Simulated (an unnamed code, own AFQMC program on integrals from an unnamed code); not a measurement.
# GeH2+ (doublet): quantum Monte Carlo beside coupled cluster as a vertical ion, def2-TZVP, part 2 of 2

unnamed code, Gaussian basis, and an in-house AFQMC program on its integrals; all values are calculated; def2-TZVP, frozen cores. The steps go on from the part before.

### 14 CCSD(T) on UHF

Contents of in.yaml:

```yaml
crystal:
  periodic: [false, false, false]
  atoms:
    - {symbol: Ge, position_ang: [-0.570729, 0.405616, -0.263968]}
    - {symbol: H, position_ang: [0.784494, 0.745520, 0.509998]}
    - {symbol: H, position_ang: [-0.213765, -1.151126, -0.246039]}
basis:
  gaussian: {orbitals: "def2-QZVPP.json"}
total_charge: 1
magnetization: {spin_polarized: true, initial_magnetization: 1}
correlation: {method: ccsd_t, electrons: outside_noble_gas}
```

Command:

```bash
$ dft run in.yaml --threads 1 --pin off --events-out ev --progress --plain --max-ram 16896MiB --backend cuda --devices 0, --max-vram 18GiB
```

Standard output, shortened:

```text
Functional definition: HF
  name "HF"
  cite "Fock, Z. Phys. 61, 126 (1930) doi:10.1007/BF01340294"
  parent pbe
[...]
957 factors; integrals over basis functions are off by at most 8.2e-4 eV
[...]
mean field -56496.50028635 eV, -2076.2080908199 hartree, gradient 7.3e-6 eV, S^2 0.766654; 2 other end points of the search recorded, 0 dependent functions left out
determinant -56496.50028635 eV, -2076.2080908199 hartree, with singles and doubles -56499.31130070 eV, -2076.3113936919 hartree
determinant -56494.13456904 eV, -2076.1211523126 hartree, with singles and doubles -56497.11898573 eV, -2076.2308276031 hartree
determinant -56493.34984382 eV, -2076.0923141926 hartree, with singles and doubles -56496.49522180 eV, -2076.2079047014 hartree
14 core orbitals not correlated: weight in the atoms' cores, before any rotation towards them, 1.000 or more for the frozen orbitals, at most 0.000 for the correlated occupied ones
reference -56496.50028635 eV, -2076.2080908199 hartree; 3, 2 occupied and 132, 133 virtual orbitals, 957 factors
second order -2.16074768 eV of doubles, -0.00000000 eV of singles
cycle   1  -2.68092656 eV  change   -2.2e-1 eV  update   1.9e-2
[...]
cycle   9  -2.69416072 eV  change    2.2e-6 eV  update   2.0e-6
perturbative correction -0.06363137 eV, -0.0023384097 hartree
Total energy: -56499.25807844 eV, -2076.3094378099 hartree
```

It took 3.4 s on 1 × NVIDIA H100 80GB HBM3 with 1 thread of AMD EPYC 7R13 (Zen 3), shared host; peak host memory 1.5 GiB.

From the report: ⟨S²⟩ of the determinant 0.767 (pure doublet: 0.75); correlation -2.7578 eV; T1 0.018; largest double amplitude 0.05.

### 15 Phaseless AFQMC, CISD trial on UHF


Command:

```bash
$ afqmc ham --method phaseless --trial cisd --walkers 4000 --populations 20 --least-time 60 --time-step 0.005 --steps-per-block 50 --equilibration-blocks 28 --max-blocks 4000 --target-error 0.00014 --factor-cut 1e-05 --start spin_pure --seed 8902 --release-times 0.24,0.51,0.99,1.62,2.4 --release-step 0.03 --release-every 3 --taylor-order 6
```

Standard output:

```text
orbitals 46  electrons 3 2  factors 360 of 423
reference energy -2076.16455338 Eh
CCSD correlation -0.09168555 Eh in 11 cycles, weight of the determinant in the CISD state 0.9356
energy of the start -2076.256069 Eh
 block  time / (1/Eh)  mean weight  energy / Eh
     1     0.250  1.0000  -2076.255956
     2     0.500  1.0001  -2076.256331
     3     0.750  1.0000  -2076.256753
     4     1.000  0.9998  -2076.257197
     5     1.250  0.9999  -2076.257477
     6     1.500  1.0000  -2076.257696
     7     1.750  1.0000  -2076.258056
     8     2.000  1.0000  -2076.258135
     9     2.250  0.9999  -2076.258214
    10     2.500  1.0000  -2076.258432
    11     2.750  1.0000  -2076.258520
    12     3.000  0.9999  -2076.258553
    13     3.250  0.9999  -2076.258787
    14     3.500  1.0000  -2076.258872
    15     3.750  1.0003  -2076.258739
    16     4.000  1.0001  -2076.258715
    17     4.250  0.9998  -2076.258879
    18     4.500  1.0000  -2076.258795
    19     4.750  0.9998  -2076.258754
    20     5.000  1.0001  -2076.258812
    21     5.250  1.0001  -2076.258856
    22     5.500  1.0000  -2076.258897
    23     5.750  1.0002  -2076.258655
    24     6.000  0.9999  -2076.258666
    25     6.250  1.0002  -2076.258908
    26     6.500  1.0001  -2076.258933
    27     6.750  0.9999  -2076.258696
    28     7.000  0.9999  -2076.258750
    29     7.250  0.9999  -2076.258793
    30     7.500  0.9998  -2076.258902
    31     7.750  1.0000  -2076.258661
    32     8.000  0.9998  -2076.258638
    33     8.250  0.9999  -2076.258783
    34     8.500  1.0000  -2076.258671
    35     8.750  1.0002  -2076.258638
    36     9.000  1.0000  -2076.258762
    37     9.250  1.0002  -2076.259038
    38     9.500  1.0001  -2076.258889
    39     9.750  1.0001  -2076.258959
    40    10.000  0.9998  -2076.258830
    41    10.250  0.9997  -2076.258952
    42    10.500  1.0000  -2076.259052
    43    10.750  0.9998  -2076.259085
    44    11.000  1.0001  -2076.259032
    45    11.250  1.0002  -2076.258885
    46    11.500  1.0001  -2076.258708
    47    11.750  1.0001  -2076.258804
    48    12.000  1.0000  -2076.258788
    49    12.250  1.0000  -2076.258664
    50    12.500  1.0000  -2076.258839
    51    12.750  0.9999  -2076.258718
    52    13.000  0.9998  -2076.258748
    53    13.250  0.9998  -2076.258947
    54    13.500  1.0001  -2076.258788
    55    13.750  1.0000  -2076.258731
    56    14.000  1.0000  -2076.258699
    57    14.250  0.9997  -2076.258556
    58    14.500  1.0000  -2076.258597
    59    14.750  1.0001  -2076.258576
    60    15.000  1.0003  -2076.258664
    61    15.250  1.0002  -2076.258632
    62    15.500  1.0000  -2076.258606
    63    15.750  1.0002  -2076.258689
    64    16.000  1.0000  -2076.258562
    65    16.250  1.0001  -2076.258604
    66    16.500  1.0003  -2076.258544
    67    16.750  1.0001  -2076.258547
    68    17.000  1.0001  -2076.258517
    69    17.250  1.0000  -2076.258609
    70    17.500  0.9997  -2076.258557
    71    17.750  1.0000  -2076.258457
    72    18.000  1.0001  -2076.258332
    73    18.250  0.9999  -2076.258391
    74    18.500  1.0000  -2076.258485
    75    18.750  1.0000  -2076.258566
    76    19.000  1.0000  -2076.258842
    77    19.250  1.0000  -2076.258643
    78    19.500  1.0001  -2076.258589
error from the spread of 20 populations
released: time / (1/Eh)  energy / Eh  error  mean overlap
  0.24  -2076.258741  0.000037  1.0008
  0.51  -2076.258776  0.000028  0.9997
  0.99  -2076.258815  0.000024  0.9993
  1.62  -2076.258917  0.000033  0.9973
  2.40  -2076.258924  0.000029  0.9984
energy -2076.258711 +/- 0.000042 Eh
```

Energy -56497.8777 ± 0.0011 eV. Caveats: constraint bias not in the error.

### 16 All levels side by side

The full CI on restricted orbitals is not used as the yardstick for these unrestricted rows.

On the UHF determinant, counted from CCSDT(Q) (a yardstick, not exact):

| level | energy (eV) | from CCSDT(Q) (kcal/mol) | statistical error (kcal/mol) |
| --- | --- | --- | --- |
| HF | -56495.3156 | +59.23 |  |
| MP2 | -56497.2295 | +15.09 |  |
| CCSD | -56497.8105 | +1.69 |  |
| CCSD(T) | -56497.8662 | +0.41 |  |
| CCSDT(Q) | -56497.8839 | 0.00 |  |
| Phaseless AFQMC, CISD trial, step 0.005, 4000 walkers | -56497.8777 | +0.14 | 0.03 |

The functionals' totals stand on their own zeros and serve differences with other points: PBE -56531.006 eV; r2SCAN -56539.266 eV; PBE0 -56532.469 eV; B3LYP -56541.061 eV; wB97M-V -56536.357 eV; B2PLYP -56528.392 eV.

### 17 Outcome

What follows sums up all 2 parts.

| quantity | value |
| --- | --- |
| CCSD(T) on UHF from CCSDT(Q) | +0.41 kcal/mol |
| Phaseless AFQMC, CISD trial on UHF from CCSDT(Q) | +0.14 ± 0.03 kcal/mol |

On UHF the phaseless walk with the CISD trial lies +0.14 kcal/mol from CCSDT(Q), 5 times its error bar. Error bars are statistical and leave out the constraint, the time step and what remains of the start.
